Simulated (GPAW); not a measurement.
# HfTeSe (P3m1) in GPAW: convergence with bands over the usual count

Aim: find how far bands over the usual count must go before the results for HfTeSe settle, at LDA. This setting moves, with any that are tied to it; all else stays.

Everything below comes from runs of GPAW 26.7.0. Logs are shortened: lines on timing, memory, paths and dates and some standing lists are left out, and cuts for length are marked. The log counts tension as positive stress, the text compression.

### 1 The crystal as given

The structure is trigonal, space group P3m1 (No. 156). Conventional cell: a = 3.884 Å, b = 3.884 Å, c = 6.770 Å, α = 90.00°, β = 90.00°, γ = 120.00°. Hf (site symmetry 3m) has 3 Se at 2.67 Å and 3 Te at 2.89 Å as nearest neighbours. Te (site symmetry 3m) is surrounded by 3 Hf at 2.89 Å. Around Se (site symmetry 3m) lie 3 Hf at 2.67 Å.

The cell comes from a database or a generator and needn't be the stable form of this composition.

### 2 With bands over the usual count 0.72

Contents of run.py:

```python
from ase import Atoms
from ase.dft.bandgap import bandgap
from ase.io import write
from ase.units import GPa
from gpaw import GPAW, PW

atoms = Atoms(['Hf', 'Te', 'Se'],
              cell=[[3.8840129109, 0.0, 0.0],
                    [-1.9420064555, 3.3636538495, 0.0],
                    [0.0, 0.0, 6.76957965]],
              scaled_positions=[[0.0, 0.0, 0.98176568],
                                [0.6666666667, 0.3333333333, 0.250715],
                                [0.3333333333, 0.6666666667, 0.76751931]],
              pbc=True)

calc = GPAW(mode=PW(600),
            xc='LDA',
            kpts={'size': (6, 6, 3), 'gamma': True},
            occupations={'name': 'fermi-dirac', 'width': 0.05},
            nbands=17,
            convergence={'density': 1e-05, 'energy': 1e-05},
            maxiter=100,
            txt='gpaw.txt')
atoms.calc = calc
energy = atoms.get_potential_energy()
forces = atoms.get_forces()
stress = atoms.get_stress()
calc.write('gs.gpw')
write('result.traj', atoms)
print(f'Energy: {energy:.6f} eV')
print('Forces (eV/A):')
print(forces.round(4))
print('Stress (GPa):', (stress / GPa).round(3))
print('Fermi level:', round(calc.get_fermi_level(), 4), 'eV')
print(f'Gap: {bandgap(calc)[0]:.4f} eV, direct: {bandgap(calc, direct=True)[0]:.4f} eV')
```

Potentials or basis: the program's PAW data sets (release 1.2.1) made for this functional, pw.

The run is started by

```
$ OMP_NUM_THREADS=1 python run.py
```

gpaw.txt:

```text
__  _  _
 | _ |_)|_||  |
 |__||  | ||/\| - 26.7.0

Input parameters:
  mode=PW(ecut=600.0),
  convergence={'density': 1e-05, 'energy': 1e-05},
  kpts=MonkhorstPack(size=(6, 6, 3), gamma=True),
  maxiter=100,
  nbands=17,
  occupations=Occupations(name='fermi-dirac', width=0.05),
  xc=XC(name='LDA')

Diagonalizing LCAO Hamiltonian
Converting LCAO to pw mode

       Hf
         Se

             Te

Atoms  # Å, Bohr magnetons
|   | symbol |         x |        y |        z |    initial magnetic moments |
|---|--------|-----------|----------|----------|-----------------------------|
| 0 |     Hf |  0.000000 | 0.000000 | 6.646141 | ( 0.0000,  0.0000,  0.0000) |
| 1 |     Te |  1.942006 | 1.121218 | 1.697235 | ( 0.0000,  0.0000,  0.0000) |
| 2 |     Se | -0.000000 | 2.242436 | 5.195783 | ( 0.0000,  0.0000,  0.0000) |

Unit cell  # Å
| periodic |         x |        y |        z |  lengths |     angles |
|----------|-----------|----------|----------|----------|------------|
|      yes |  3.884013 | 0.000000 | 0.000000 | 3.884013 |  90.000000 |
|      yes | -1.942006 | 3.363654 | 0.000000 | 3.884013 |  90.000000 |
|      yes |  0.000000 | 0.000000 | 6.769580 | 6.769580 | 120.000000 |

Number of symmetries: 6
Symmetry operations  # r_c * U_cc + t_c -> r_c
|   | kind |            matrix            |
|---|------|------------------------------|
| 0 |  σ   |  1, 1, 0,  0,-1, 0,  0, 0, 1 |
| 1 |  E   |  1, 0, 0,  0, 1, 0,  0, 0, 1 |
| 2 |  C3  |  0, 1, 0, -1,-1, 0,  0, 0, 1 |
| 3 |  σ   |  0,-1, 0, -1, 0, 0,  0, 0, 1 |
| 4 |  σ   | -1, 0, 0,  1, 1, 0,  0, 0, 1 |
| 5 |  C3  | -1,-1, 0,  1, 0, 0,  0, 0, 1 |

BZ-sampling:
  Number of BZ points: 108
  Number of IBZ points: 17

  Monkhorst-Pack size: [6, 6, 3]
  Monkhorst-Pack shift: [0.08333333333333333, 0.08333333333333333, 0.0]

K-points  # in reciprocal-cell coordinates
|     |                                coordinates |     weight |
|-----|--------------------------------------------|------------|
|   0 | (  0.00000000,   0.00000000,   0.00000000) | 0.00925926 |
|   1 | (  0.00000000,   0.00000000,   0.33333333) | 0.01851852 |
|   2 | (  0.16666667,   0.00000000,  -0.33333333) | 0.05555556 |
|   3 | (  0.16666667,   0.00000000,   0.00000000) | 0.05555556 |
|   4 | (  0.16666667,   0.00000000,   0.33333333) | 0.05555556 |
|   5 | (  0.33333333,  -0.16666667,   0.00000000) | 0.05555556 |
|   6 | (  0.33333333,  -0.16666667,   0.33333333) | 0.11111111 |
|   7 | (  0.33333333,   0.00000000,  -0.33333333) | 0.05555556 |
|   8 | (  0.33333333,   0.00000000,   0.00000000) | 0.05555556 |
|   9 | (  0.33333333,   0.00000000,   0.33333333) | 0.05555556 |
| ... |                                            |            |
|  16 | (  0.50000000,   0.50000000,   0.33333333) | 0.05555556 |

Plane wave coefficients: 2970
Cutoff: 600.0 eV

Spin-components: 1 (collinear spins)
Bands:           17
Projectors:      16
Spin-degeneracy: 2
Datatype:        complex128

Parallelization:
  kpt:    1
  domain: 1
  band:   1

Density:
  Valence electrons: 24.0
  Components: 1
  Grid points: [24 24 40]
  Charge: 0.0  # |e|

Potential:
  Grid points: [24 24 40]

species:
  Hf:
    name:    Hafnium
    Z:       72.0
    valence: 12
    core:    60
    charge:  0.0  # [|e|]
    compensation charges:
      type: gauss
      rc: 0.41  # [Å]
      lmax: 2
    cutoffs:
      filter: 2.36  # [Å]
      core: 4.02  # [Å]
    projectors
    | kind |    occ | energy [eV] | rcut [Å] |
    |------|--------|-------------|----------|
    |   5s |  2.000 |     -66.988 |    1.397 |
    |   6s |  2.000 |      -5.250 |    1.397 |
    |   5p |  6.000 |     -35.740 |    1.307 |
    |   6p |  0.000 |      -1.470 |    1.307 |
    |   5d |  2.000 |      -2.880 |    1.334 |
    |    d |        |      24.331 |    1.334 |

    Using partial waves for Hf as LCAO basis

  Te:
    name:    Tellurium
    Z:       52.0
    valence: 6
    core:    46
    charge:  0.0  # [|e|]
    compensation charges:
      type: gauss
      rc: 0.36  # [Å]
      lmax: 2
    cutoffs:
      filter: 2.09  # [Å]
      core: 3.17  # [Å]
    projectors
    | kind |    occ | energy [eV] | rcut [Å] |
    |------|--------|-------------|----------|
    |   5s |  2.000 |     -15.337 |    1.180 |
    |   5p |  4.000 |      -6.113 |    1.196 |
    |    s |        |      11.875 |    1.180 |
    |    p |        |      21.098 |    1.196 |
    |    d |        |       0.000 |    1.238 |

    Using partial waves for Te as LCAO basis

  Se:
    name:    Selenium
    Z:       34.0
    valence: 6
    core:    28
    charge:  0.0  # [|e|]
    compensation charges:
      type: gauss
      rc: 0.27  # [Å]
      lmax: 2
    cutoffs:
      filter: 1.77  # [Å]
      core: 2.67  # [Å]
    projectors
    | kind |    occ | energy [eV] | rcut [Å] |
    |------|--------|-------------|----------|
    |   4s |  2.000 |     -17.472 |    0.847 |
    |   4p |  4.000 |      -6.656 |    1.005 |
    |    s |        |       9.739 |    0.847 |
    |    p |        |      20.555 |    1.005 |
    |    d |        |       0.000 |    0.847 |

    Using partial waves for Se as LCAO basis

Reference energy: -660295.998272  # eV

eigensolver:
  PPCG
  Converge bands: occupied
  niter=2

density mixing:
  MSR1-Mixer
  Pratt-step length: 0.05
  Maximum mixing coefficient: 0.75
  Old densities: 10
  SVD Regularization: 0.005
  Good broyden scale: 1.0
  Trust region scale: 1.0
  Backstep threshold: 4.0
  History deletion threshold: 6.0
  Fourier metric: weight=20.0, sigma=0.015

occupation numbers:
  Fermi-Dirac:
    width: 0.0500  # eV

poisson solver:
  ecut: 4800.0  # eV

xc functional:
  name: None

convergence criteria:
[... 6 lines left out ...]
|iter     | |      energy | eigst |  dens |
|---------|-|-------------|-------|-------|
|iter:   1| |  -19.877542 | -0.21 |       |
|iter:   2| |  -19.770353 | -2.04 | -1.10 |
|iter:   3| |  -19.445613 | -1.27 | -1.15 |
|iter:   4| |  -19.438923 | -2.22 | -1.62 |
|iter:   5| |  -19.439613 | -2.80 | -1.94 |
|iter:   6| |  -19.434722 | -3.29 | -2.07 |
|iter:   7| |  -19.434540 | -4.41 | -2.89 |
|iter:   8| |  -19.434540c| -5.74 | -3.33 |
|iter:   9| |  -19.434541c| -6.68 | -3.94 |
|iter:  10| |  -19.434541c| -7.63c| -4.62 |
|iter:  11| |  -19.434541c| -8.07c| -5.32c|

Converged in 11 steps
Energy contributions relative to reference atoms: (reference = -660295.998272)

Energy contributions:
  Kinetic:          18.637985
  Coulomb:         -20.639605
  Zero:             -0.303024
  External:          0.000000
  Xc:              -17.124314
  Entropy:          -0.011167
  Spinorbit:         0.000000
  ----------------------------
  Free energy:     -19.440125
  Extrapolated:    -19.434541

dipole moment: (-6.056670, -12.835397, 21.468486)  # |e|*Ang

Fermi level: 5.548
Eigenvalues  # (at kpt = [0.000, 0.000, 0.000])
| band index |      eig [eV] | occ [0-2] |
|------------|---------------|-----------|
|          0 |       -57.368 |     2.000 |
|        ... |               |           |
|          2 |       -26.150 |     2.000 |
|          3 |       -26.150 |     2.000 |
|          4 |        -8.055 |     2.000 |
|          5 |        -5.845 |     2.000 |
|          6 |         0.341 |     2.000 |
|          7 |         2.553 |     2.000 |
|          8 |         2.553 |     2.000 |
|          9 |         4.839 |     2.000 |
|         10 |         5.642 |     0.264 |
|         11 |         5.642 |     0.264 |
|         12 |         6.320 |     0.000 |
|         13 |         6.320 |     0.000 |
|         14 |         6.653 |     0.000 |
|         15 |         8.704 |     0.000 |
|         16 |         9.697 |     0.000 |

No gap
No difference between direct/indirect transitions

Forces  # eV/Ang
|       x |        y |        z |
|---------|----------|----------|
| 0.00000 | -0.00000 | -0.11555 |  # Hf   0
| 0.00000 | -0.00000 | -0.13536 |  # Te   1
| 0.00000 | -0.00000 |  0.25091 |  # Se   2

Stress tensor  # eV/Ang^3
|        x |        y |        z |
|----------|----------|----------|
| 0.028166 | 0.000000 | 0.000000 |
| 0.000000 | 0.028166 | 0.000000 |
| 0.000000 | 0.000000 | 0.016273 |

# Writing to gs.gpw (mode='')
```

stdout:

```text
Energy: -19.434541 eV
Forces (eV/A):
[[ 0.     -0.     -0.1156]
 [ 0.     -0.     -0.1354]
 [ 0.     -0.      0.2509]]
Stress (GPa): [4.513 4.513 2.607 0.    0.    0.   ]
Fermi level: 5.548 eV
Gap: 0.0000 eV, direct: 0.0000 eV
```

Wall time 15 s (1 thread of Arm Neoverse V2, shared host); peak memory 0.18 GiB.

Results:

- Free energy: -19.4401 eV
- Pressure: -3.9 GPa
- Largest force: 0.251 eV/Å
- Band gap on the k mesh: none (metal or under the smearing width)

### 3 With bands over the usual count 0.8

Edit run.py of step 2 so:

```diff
@@ -19,3 +19,3 @@
             occupations={'name': 'fermi-dirac', 'width': 0.05},
-            nbands=17,
+            nbands=19,
             convergence={'density': 1e-05, 'energy': 1e-05},
```

Potentials or basis: the program's PAW data sets (release 1.2.1) made for this functional, pw.

The run is started by

```
$ OMP_NUM_THREADS=1 python run.py
```

Wall time 17 s (1 thread of Arm Neoverse V2, shared host); peak memory 0.18 GiB.

The run converged. Its results:

* Free energy: -19.4401 eV
* Pressure: -3.9 GPa
* Largest force: 0.251 eV/Å
* Band gap on the k mesh: none (metal or under the smearing width)

### 4 With bands over the usual count 0.9

Edit run.py of step 3 so:

```diff
@@ -19,3 +19,3 @@
             occupations={'name': 'fermi-dirac', 'width': 0.05},
-            nbands=19,
+            nbands=22,
             convergence={'density': 1e-05, 'energy': 1e-05},
```

The run is started by

```
$ OMP_NUM_THREADS=1 python run.py
```

It took 18 s on 1 thread of Arm Neoverse V2, shared host; peak memory 0.18 GiB.

It converged, with:

```yaml
Free_energy: -19.4401 eV
Pressure: -3.9 GPa
Largest_force: 0.251 eV/Å
Band_gap_on_the_k_mesh: none (metal or under the smearing width)
```

### 5 With bands over the usual count 1

Edit run.py of step 4 so:

```diff
@@ -19,3 +19,3 @@
             occupations={'name': 'fermi-dirac', 'width': 0.05},
-            nbands=22,
+            nbands=24,
             convergence={'density': 1e-05, 'energy': 1e-05},
```

The run is started by

```
$ OMP_NUM_THREADS=1 python run.py
```

It took 20 s on 1 thread of Arm Neoverse V2, shared host; peak memory 0.19 GiB.

It converged, with:

```yaml
Free_energy: -19.4401 eV
Pressure: -3.9 GPa
Largest_force: 0.251 eV/Å
Band_gap_on_the_k_mesh: none (metal or under the smearing width)
```

### 6 With bands over the usual count 1.3

Edit run.py of step 5 so:

```diff
@@ -19,3 +19,3 @@
             occupations={'name': 'fermi-dirac', 'width': 0.05},
-            nbands=24,
+            nbands=31,
             convergence={'density': 1e-05, 'energy': 1e-05},
```

Potentials or basis: the program's PAW data sets (release 1.2.1) made for this functional, pw.

The run is started by

```
$ OMP_NUM_THREADS=1 python run.py
```

Wall time 26 s (1 thread of Arm Neoverse V2, shared host); peak memory 0.19 GiB.

Results (log left out):

| Item | Value |
| --- | --- |
| Free energy | -19.4401 eV |
| Pressure | -3.9 GPa |
| Largest force | 0.251 eV/Å |
| Band gap on the k mesh | none (metal or under the smearing width) |

### 7 With bands over the usual count 1.7

Edit run.py of step 6 so:

```diff
@@ -19,3 +19,3 @@
             occupations={'name': 'fermi-dirac', 'width': 0.05},
-            nbands=31,
+            nbands=40,
             convergence={'density': 1e-05, 'energy': 1e-05},
```

The run is started by

```
$ OMP_NUM_THREADS=1 python run.py
```

It took 32 s on 1 thread of Arm Neoverse V2, shared host; peak memory 0.2 GiB.

The run converged. Its results:

```
Free energy            : -19.4401 eV
Pressure               : -3.9 GPa
Largest force          : 0.251 eV/Å
Band gap on the k mesh : none (metal or under the smearing width)
```

### 8 With bands over the usual count 2.5

Edit run.py of step 7 so:

```diff
@@ -19,3 +19,3 @@
             occupations={'name': 'fermi-dirac', 'width': 0.05},
-            nbands=40,
+            nbands=59,
             convergence={'density': 1e-05, 'energy': 1e-05},
```

The run is started by

```
$ OMP_NUM_THREADS=1 python run.py
```

Run time: 49 s. Hardware: 1 thread of Arm Neoverse V2, shared host; peak memory 0.22 GiB.

The run converged. Its results:

```
Free energy            : -19.4401 eV
Pressure               : -3.9 GPa
Largest force          : 0.251 eV/Å
Band gap on the k mesh : none (metal or under the smearing width)
```

### 9 Summary

| bands over the usual count | energy less the tightest run, at zero smearing (meV/atom) | SCF cycles | CPU time (s) | peak memory (GiB) |
| --- | --- | --- | --- | --- |
| 0.72 | 0.00 | 11 | 15 | 0.18 |
| 0.8 | 0.00 | 11 | 17 | 0.18 |
| 0.9 | 0.00 | 11 | 18 | 0.18 |
| 1 | 0.00 | 11 | 20 | 0.19 |
| 1.3 | 0.00 | 11 | 26 | 0.19 |
| 1.7 | 0.00 | 11 | 32 | 0.2 |
| 2.5 | 0.00 | 11 | 49 | 0.22 |

Against the tightest run, the energy stays within 1 meV/atom from 0.72 on. The tightest run that finished is the yardstick and may itself not be fully converged.
